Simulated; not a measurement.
# InSe: a test of stability by relaxation

This session takes InSe and sets out to break the symmetry and see whether a relaxation comes back.

Computed with an electronic-structure code (DFT PBEsol, scalar-relativistic, plane waves, PAW, unless a step's input says otherwise).

2 further runs of the same task are left out: 2 set aside as unsound or not needed.

## 1. Starting point

It takes space group P-6m2 (No. 187, hexagonal). The conventional cell has a = 4.008 Å, b = 4.008 Å, c = 16.867 Å, α = 90.00°, β = 90.00°, γ = 120.00°. In (site symmetry 3m) has 3 Se at 2.64 Å and 1 In at 2.78 Å in its first shell of neighbours. Se (site symmetry 3m) is surrounded by 3 In at 2.64 Å.

As a file:

```cif
data_structure
_symmetry_space_group_name_H-M 'P 1'
_symmetry_Int_Tables_number 1
_cell_length_a 4.0082
_cell_length_b 4.0082
_cell_length_c 16.8669
_cell_angle_alpha 90.000
_cell_angle_beta 90.000
_cell_angle_gamma 120.000
_cell_volume 234.68
loop_
_atom_site_label
_atom_site_type_symbol
_atom_site_fract_x
_atom_site_fract_y
_atom_site_fract_z
_atom_site_occupancy
In1 In 0.00000 0.00000 0.58231 1
In2 In 0.00000 0.00000 0.41769 1
In3 In 0.33333 0.66667 0.91770 1
In4 In 0.33333 0.66667 0.08230 1
Se1 Se 0.66667 0.33333 0.84194 1
Se2 Se 0.66667 0.33333 0.15806 1
Se3 Se 0.33333 0.66667 0.65805 1
Se4 Se 0.33333 0.66667 0.34195 1
```

It goes back to an entry of the Materials Project, which need not be the stable form.

This cell was relaxed beforehand with the same method: volume 29.33 Å³/atom, gap on the mesh 0.37 eV.

## 2. The reference: the undisturbed cell on the scan's mesh

input.yaml reads:

```yaml
crystal:
  lattice:
    - [4.00823383, 0.0, 0.0]
    - [-2.004116915, 3.4712323211, 0.0]
    - [0.0, 0.0, 16.8669192817]
  atoms:
    - { symbol: In, position: [0.0, 0.0, 0.5823102499] }
    - { symbol: In, position: [0.0, 0.0, 0.4176897501] }
    - { symbol: In, position: [0.3333333333, 0.6666666667, 0.9176962956] }
    - { symbol: In, position: [0.3333333333, 0.6666666667, 0.0823037044] }
    - { symbol: Se, position: [0.6666666667, 0.3333333333, 0.8419435273] }
    - { symbol: Se, position: [0.6666666667, 0.3333333333, 0.1580564727] }
    - { symbol: Se, position: [0.3333333333, 0.6666666667, 0.6580512574] }
    - { symbol: Se, position: [0.3333333333, 0.6666666667, 0.3419487426] }
basis:
  ecutwfc: 420
kpoints:
  mp_grid: { grid: [6, 6, 2] }
hamiltonian:
  xc: pbesol
scf:
  occupations: { method: gaussian, width: 0.03 }
output:
  forces: true
  stress: true
  eigenvalues: true
  write_density: true
  write_potential: true
  elf: true
  volumetric_format: npy
```

Launch:

```console
$ dft run input.yaml --threads 2 --pin off --max-ram 5120MiB --backend cpu --events-out ev --progress --plain --runs-dir out
```

Log, cut to the lines that bear on the results:

```text
Warning: RAYON_NUM_THREADS=2 ignored (pool sized by the plan → 2); use --threads N
[...]
Pseudopotentials: kind: paw
Pseudopotential: In, paw, valence charge 13, recommended cutoff 420 eV (normal), In.paw
Pseudopotential: Se, paw, valence charge 16, recommended cutoff 420 eV (normal), Se.paw
Functional definition: PBEsol
[...]
Crystal: 8 atoms, lattice volume = 234.678 Å³
Basis set: ecut = 420 eV, 4629 PW (Γ), exchange–correlation on 54×54×240 points (8 copies of the dense FFT grid, shifted against one another)
Bands: 70, of which v1, the nominal top of the filled ones, is band 58 counted from 1 (57 counted from 0)
Symmetry: 12 space group operations
Space group: P-6m2 (ITA 187), of the structure as read, at distance tolerance 6.2e-5 Å
[...]
E sigma→0 (E₀):  -43802.306853 eV
Fermi energy:    7.267685 eV
[...]
--- Forces (eV/Å), atoms counted from 1 ---
  atom   1  In     0.00000000    -0.00000000     0.00170552
  atom   2  In     0.00000000    -0.00000000    -0.00170552
  atom   3  In    -0.00000000    -0.00000000    -0.00171838
  atom   4  In    -0.00000000    -0.00000000     0.00171838
  atom   5  Se     0.00000000     0.00000000     0.00282039
  atom   6  Se     0.00000000     0.00000000    -0.00282039
  atom   7  Se     0.00000000     0.00000000    -0.00284886
  atom   8  Se     0.00000000     0.00000000     0.00284886
[...]
--- Stress (GPa, compression-positive) ---
        0.036205      -0.000000       0.000000
        0.000000       0.036205       0.000000
        0.000000       0.000000      -0.015706
  P = ⅓ Tr σ = 0.0189 GPa (0.189 kbar)
--- Band table (eV; the first three rows and the last of 14) ---
[...]
```

Wall time 6.3 s (2 threads of Intel Xeon 6975P-C (Granite Rapids), shared host); peak memory 0.63 GiB.

Density in a lattice plane of the grid's cell (edges 4.01 and 16.87 Å, at 0.667 of the third edge), which holds In and Se.

Ten even steps from '0' (0.02 e/Å³) to '9' (36.02 e/Å³):
```
001000
002000
000000
000000
000000
000000
009000
000000
000000
000000
000000
000000
009000
000000
000000
000000
000000
002000
001000
000000
```
Columns run along the first of these edges and rows up along the second, over one cell in 6 and 20 even steps from the bottom left corner. Atoms in the plane (fractional): In at (0.33, 0.92), In at (0.33, 0.08), Se at (0.33, 0.66), Se at (0.33, 0.34).

ELF in the same plane.

Ten even steps from '0' (0.01) to '9' (0.83):
```
231321
320235
722278
500057
026200
599950
781871
388832
212123
300035
212123
388832
781871
599950
026200
500057
722278
320235
231321
366630
```
Columns run along the first of these edges and rows up along the second, over one cell in 6 and 20 even steps from the bottom left corner. Atoms in the plane (fractional): In at (0.33, 0.92), In at (0.33, 0.08), Se at (0.33, 0.66), Se at (0.33, 0.34).

Both are smooth fields of the valence electrons: close to the nuclei they are not physical.

Outside the cores ELF peaks at 0.87 beside Se, off the lines to its neighbours, 0.9 Å from Se; 0.59 between the atoms, 1.5 Å from In.

Reference values: F = -43802.3069 eV; pressure 0.02 GPa; largest force 0.003 eV/Å; gap on the mesh 0.37 eV.

## 3. The disturbance

All atoms moved at random, sigma 0.1 Å a component. Displacements in the unstrained cell, with the mean shift removed:

```
atom  ux (Å)  uy (Å)  uz (Å)
 In1  -0.028   0.119  -0.129
 In2  -0.064   0.008  -0.028
 In3   0.075  -0.118  -0.014
 In4   0.052   0.126   0.035
 Se5  -0.036  -0.010  -0.039
 Se6  -0.004  -0.073   0.114
 Se7  -0.037  -0.222  -0.026
 Se8   0.041   0.168   0.087
```

## 4. Single point of the disturbed structure

input.yaml reads:

```yaml
crystal:
  lattice:
    - [4.00823383, 0.0, 0.0]
    - [-2.004116915, 3.4712323211, 0.0]
    - [0.0, 0.0, 16.8669192817]
  atoms:
    - { symbol: In, position: [0.0102547933, 0.0344247284, 0.5746525311] }
    - { symbol: In, position: [-0.0147707161, 0.0024427563, 0.4160591697] }
    - { symbol: In, position: [0.3350847038, 0.6328097731, 0.9168933903] }
    - { symbol: In, position: [0.3645079298, 0.7030582689, 0.0843559277] }
    - { symbol: Se, position: [0.6561767494, 0.3304766836, 0.83963011] }
    - { symbol: Se, position: [0.655288441, 0.3123305314, 0.1647905013] }
    - { symbol: Se, position: [0.2922065778, 0.6026381464, 0.6565135416] }
    - { symbol: Se, position: [0.3679181876, 0.7151524453, 0.3471048284] }
basis:
  ecutwfc: 420
kpoints:
  mp_grid: { grid: [6, 6, 2] }
hamiltonian:
  xc: pbesol
scf:
  occupations: { method: gaussian, width: 0.03 }
output:
  forces: true
  stress: true
  eigenvalues: true
```

Launch:

```console
$ dft run input.yaml --threads 2 --pin off --max-ram 5120MiB --backend cpu --events-out ev --progress --plain --runs-dir out
```

Log, cut to the lines that bear on the results:

```text
Warning: RAYON_NUM_THREADS=2 ignored (pool sized by the plan → 2); use --threads N
[...]
[... 4 set-up lines as earlier in the session ...]
[...]
Crystal: 8 atoms, lattice volume = 234.678 Å³
[...]
  atom   5  Se     0.68057746    -0.49011304     0.04943754
  atom   6  Se     0.12634310     1.01210032    -0.23006683
  atom   7  Se     0.00473402     2.03415322     0.20822753
  atom   8  Se    -1.01385474    -1.00693597    -1.02106951
[...]
--- Stress (GPa, compression-positive) ---
        0.394355       0.089910       0.358122
        0.089910       1.451206       4.116593
        0.358122       4.116592       1.384558
  P = ⅓ Tr σ = 1.0767 GPa (10.767 kbar)
--- Band table (eV; the first three rows and the last of 40) ---
[...]
```

Wall time 13 s (2 threads of Intel Xeon 6975P-C (Granite Rapids), shared host); peak memory 0.83 GiB.

[end of part 1 of 4]
